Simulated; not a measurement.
**Fe: one candidate structure**

Aim: relax Fe from this start, structure listed in a database for this formula (Fmmm, No. 69), and see where it ends.

Method: DFT PBEsol, scalar-relativistic, plane waves, PAW.

**1. The starting structure**

The structure is orthorhombic, space group Fmmm (No. 69). Conventional cell: a = 2.997 Å, b = 3.883 Å, c = 3.930 Å, α = 90.00°, β = 90.00°, γ = 90.00°. Fe (site symmetry mmm) has 12 Fe at 2.45 to 2.76 Å as nearest neighbours.

Coordinates:

```
CELL_PARAMETERS angstrom
0.00000 1.94174 1.96511
1.49844 0.00000 1.96511
1.49844 1.94174 0.00000
ATOMIC_POSITIONS crystal
Fe 0.00000 0.00000 0.00000
```

This is candidate A: structure listed in a database for this formula (Fmmm, No. 69).

**2. Quick check of gap, pressure and forces (candidate A)**

input.yaml reads:

```yaml
crystal:
  lattice:
    - [0.0, 1.9417396906, 1.9651051623]
    - [1.4984397099, 0.0, 1.9651051623]
    - [1.4984397099, 1.9417396906, 0.0]
  atoms:
    - { symbol: Fe, position: [0.0, 0.0, 0.0], spin: 4.0 }
basis:
  ecutwfc: 420
kpoints:
  mp_grid: { grid: [8, 8, 8] }
hamiltonian:
  xc: pbesol
scf:
  occupations: { method: gaussian, width: 0.1 }
  lower_state_search: "off"
output:
  forces: true
  stress: true
  eigenvalues: true
  populations: true
magnetization:
  spin_polarized: true
```

Standard output:

```text
Warning: RAYON_NUM_THREADS=1 ignored (pool sized by the plan → 1); use --threads N
Engine: dft, x86_64-unknown-linux-gnu
Pseudopotentials: kind: paw
Pseudopotential: Fe, paw, valence charge 16, recommended cutoff 420 eV (normal), Fe.paw
Functional definition: PBEsol
  exchange = pbesol_x
  correlation = pbesol_c
Crystal: 1 atoms, lattice volume = 11.435 Å³
Basis set: ecut = 420 eV, 221 PW (Γ), exchange–correlation on 40×36×36 points (8 copies of the dense FFT grid, shifted against one another)
Bands: 14, of which v1, the nominal top of the filled ones, is band 8 counted from 1 (7 counted from 0)
Symmetry: 8 space group operations
Space group: Fmmm (ITA 69), of the structure as read, at distance tolerance 2.3e-5 Å
Magnetic group: BNS 69.521 (UNI 619), of the structure as read, at distance tolerance 2.3e-5 Å
k-points: 95 of 512
Non-local potential: Fe, projectors of the file, l = 0: 3, l = 1: 2, l = 2: 3, l = 3: 1
PAW form: soft (Blöchl's): semilocal exchange-correlation on the pseudo side does not see the compensation charge
PAW frozen core: Fe, regenerated for the run's functional, and the local potential with it (the file was generated under x = pbe(κ = 0.804, μ = 0.2195149727645171), c = pbe(β = 0.06672455060314922))
PAW one-centre angular grid: Fe, 590 points (default); XC on 64 Gauss nodes
Initial density: superposition of atomic densities (chi_scale 0.1, normalization cell)
Starting moments: Σ|m| = 4 μB on 1 of 1 site
Initial wavefunctions: pseudopotential atomic-orbital guess
Functional: x = pbesol(κ = 0.804, μ = 0.12345679012345678), c = pbesol(β = 0.046)
iter 1 solved again at ethr=2.44e-3 eV; its pass at ethr=3.10e-3 eV (dr2=3.90e-1 eV) is discarded
SCF iter   1: F=—  HF=-4448.523330 eV  |F-HF|=—  |Δ(HF+E_count)|=         —  Δρ=1.32e-1 (↑1.32e-1 ↓7.39e-2)  dr2=3.91e-1  dr2_m=1.05e0  M=2.736 μB ∫|m|=2.791 μB  β_m=0.30  ethr=2.44e-3  ⟨swp⟩=1.0  Hψ=16986  notcnv=0
Mixer restart at iter 1: flushing history
preconditioner: auto → none  [metal: Δε(μ)=0.019 eV  Ē_g=15.072 eV  σ=0.100 eV  W_gap=0.11  n_scr=0 (ndim 8)  ℏωp=31.1 eV  f_vac=0.000  D(μ)=0.82/eV (n_scr^D=12)]
spin-set hold released at iteration 1 (the charge has settled, or the pull on large starting moments outlasts its swing): the magnetisation degrees of freedom join the quasi-Newton model from the next iteration; the mixer history was flushed
SCF iter   2: F=—  HF=-4448.592873 eV  |F-HF|=—  |Δ(HF+E_count)|=   6.95e-2  Δρ=7.43e-2 (↑7.29e-2 ↓7.43e-2)  dr2=2.90e-3  dr2_m=5.64e-1  M=2.671 μB ∫|m|=2.739 μB  β_m=0.51  ethr=2.44e-3  ⟨swp⟩=2.5  Hψ=4284  notcnv=0
SCF iter   3: F=—  HF=-4448.855991 eV  |F-HF|=—  |Δ(HF+E_count)|=   2.63e-1  Δρ=8.84e-2 (↑8.84e-2 ↓2.28e-2)  dr2=4.90e-1  dr2_m=2.56e-1  M=2.438 μB ∫|m|=2.531 μB  β_m=0.51  ethr=1.81e-5  ⟨swp⟩=3.1  Hψ=7129  notcnv=0  defer=159
SCF iter   4: F=—  HF=-4448.796868 eV  |F-HF|=—  |Δ(HF+E_count)|=   5.91e-2  Δρ=7.64e-3 (↑5.78e-3 ↓7.64e-3)  dr2=4.57e-3  dr2_m=2.93e-3  M=2.288 μB ∫|m|=2.408 μB  β_m=0.73  ethr=1.81e-5  ⟨swp⟩=3.3  Hψ=6417  notcnv=0  defer=190
SCF iter   5: F=—  HF=-4448.797841 eV  |F-HF|=—  |Δ(HF+E_count)|=   9.73e-4  Δρ=3.28e-3 (↑3.28e-3 ↓2.43e-3)  dr2=4.33e-4  dr2_m=6.09e-4  M=2.272 μB ∫|m|=2.382 μB  β_m=0.73  ethr=1.81e-5  ⟨swp⟩=2.5  Hψ=5078  notcnv=0  defer=165
SCF iter   6: F=—  HF=-4448.798012 eV  |F-HF|=—  |Δ(HF+E_count)|=   1.71e-4  Δρ=1.66e-3 (↑1.66e-3 ↓8.47e-4)  dr2=8.08e-5  dr2_m=1.41e-4  M=2.259 μB ∫|m|=2.366 μB  β_m=0.78  ethr=2.71e-6  ⟨swp⟩=2.1  Hψ=3232  notcnv=0  defer=164
SCF iter   7: F=—  HF=-4448.798073 eV  |F-HF|=—  |Δ(HF+E_count)|=   6.08e-5  Δρ=6.13e-4 (↑6.13e-4 ↓2.53e-4)  dr2=1.52e-5  dr2_m=1.63e-5  M=2.254 μB ∫|m|=2.359 μB  β_m=0.89  ethr=5.05e-7  ⟨swp⟩=1.7  Hψ=2863  notcnv=0  defer=164
SCF iter   8: F=—  HF=-4448.798082 eV  |F-HF|=—  |Δ(HF+E_count)|=   9.08e-6  Δρ=5.74e-5 (↑5.74e-5 ↓4.85e-5)  dr2=7.78e-8  dr2_m=2.54e-7  M=2.252 μB ∫|m|=2.356 μB  β_m=0.94  ethr=9.49e-8  ⟨swp⟩=1.8  Hψ=3004  notcnv=0  defer=164
iter 9 did not close the SCF: its close was put off for a magnetic moment that had not settled (scf_convergence_deferred on its scf_iter line)
SCF iter   9: F=-4448.798082 eV  HF=-4448.798083 eV  |F-HF|=1.68e-8  |Δ(HF+E_count)|=   4.03e-7  Δρ=2.42e-5 (↑1.88e-5 ↓2.42e-5)  dr2=3.08e-8  dr2_m=2.46e-8  M=2.252 μB ∫|m|=2.356 μB  β_m=0.88  ethr=4.86e-10  ⟨swp⟩=6.6  Hψ=11734  notcnv=0
SCF iter  10: F=-4448.798083 eV  HF=-4448.798083 eV  |F-HF|=5.88e-10  |Δ(HF+E_count)|=   4.47e-9  Δρ=7.29e-6 (↑7.29e-6 ↓3.71e-6)  dr2=1.31e-9  dr2_m=2.73e-9  M=2.252 μB ∫|m|=2.357 μB  ethr=1.92e-10  ⟨swp⟩=1.6  Hψ=7728  notcnv=0
SCF 1 converged in 10 iterations: F = -4448.798083 eV  dr2 = 1.31e-9
SCF converged after 10 iterations
Magnetization: 2.2524 μB (9.1262 up, 6.8738 down)
Absolute magnetization: 2.3566 μB (∫|ρ↑−ρ↓|, with the PAW one-centre terms)
Spin contamination: 0.0337 ħ² per cell (⟨S²⟩ above its minimum at these occupations)
Per-site moments (μB) at R_I (Å): [(2.2907283323608056, 1.011733477502028)]
Free energy (F): -4448.798083 eV
Harris-Foulkes:  -4448.798083 eV  (|F-HF|=5.88e-10)
Internal energy: -4448.791191 eV  (E = F + TS)
E sigma→0 (E₀):  -4448.794637 eV
Entropy (-TS):   -0.006891 eV (-6.891 meV/atom)
Fermi energy:    18.245181 eV
--- Per-component energies (eV) ---
  E_band       = -214.612988
  E_kinetic    = 350.374231
  E_local      = -2072.763301  (includes V_loc(G=0)·N_el)
  E_nonlocal   = 220.068216
  E_hartree    = 868.269879
  E_xc         = -117.017253
  E_vxc        = -151.295382  (∫ρ·V_xc dr)
  E_paw        = -1335.018139  (= ΣΔE_a)
  E_vpaw       = -297.535694  (= ΣTr[D̂ρ^β])
  E_aug_tail   = 0.000952  (compensation charges beyond the density's cutoff)
  E_ewald      = -2362.884979
  E_core_change = 0.179202  (= ΣΔE_core)
  E_smearing   = -0.006891  (= −TS)
  E_closure    = 0.000000  (closes the sum)
  Σ components = -4448.798083   (vs F -4448.798083, Δ=0.00e0)
--- Forces (eV/Å), atoms counted from 1 ---
  atom   1  Fe     0.00000000     0.00000000    -0.00000000
  max |Σ_I F_I| component: 1.66e-31 eV/Å
--- Stress (GPa, compression-positive) ---
      -13.521309       0.000000       0.000000
        0.000000      -4.973180      -0.000000
        0.000000      -0.000000      -6.994314
  P = ⅓ Tr σ = -8.4963 GPa (-84.963 kbar)
--- Band table (eV; the first three rows and the last of 190) ---
  k-point 0 ↑: bands = ["-69.5563", "-35.4928", "-35.4827", "-35.4768", "9.6566", "15.7637", "15.8556", "16.1835", "16.9496", "17.3521", "41.3734", "42.8489", "43.1095", "47.4355"]
  k-point 1 ↑: bands = ["-69.5450", "-35.5447", "-35.5065", "-35.4807", "10.2767", "15.7626", "15.8290", "16.3642", "16.8670", "17.2927", "38.9118", "41.5094", "42.6749", "45.9873"]
  k-point 2 ↑: bands = ["-69.5179", "-35.6911", "-35.5508", "-35.4805", "11.8784", "15.4889", "15.7040", "16.8546", "17.1636", "17.2732", "33.3625", "39.3335", "41.9731", "43.2491"]
  k-point 94 ↓: bands = ["-66.7911", "-33.2743", "-33.0130", "-32.8707", "14.6153", "16.1633", "19.1718", "20.1986", "20.3276", "20.9707", "27.3706", "35.4181", "37.1770", "41.1255"]
--- Löwdin populations: 1 site ---
  site symbol       q [e]    m [muB]
     0     Fe     15.7792     2.3213
  spilling = 0.013800 (of n_electrons = 16.000000)
```

It took 2.9 s on 1 thread of an x86-64 CPU, shared host; peak memory 0.38 GiB.

By site:

```
atom  moment in the atom's sphere (μB)  Löwdin electrons
 Fe1                              2.29             15.78
```

The Löwdin counts miss 0.22 of the 16 electrons, which the atomic orbitals do not span, so they are no charges.

Read-out: pressure -8.5 GPa, largest force 0.00 eV/Å, gap on this mesh none (metal). Stress or forces are large, so a loose relaxation on a coarse mesh comes first.

(Part 1 of 3 ends here.)
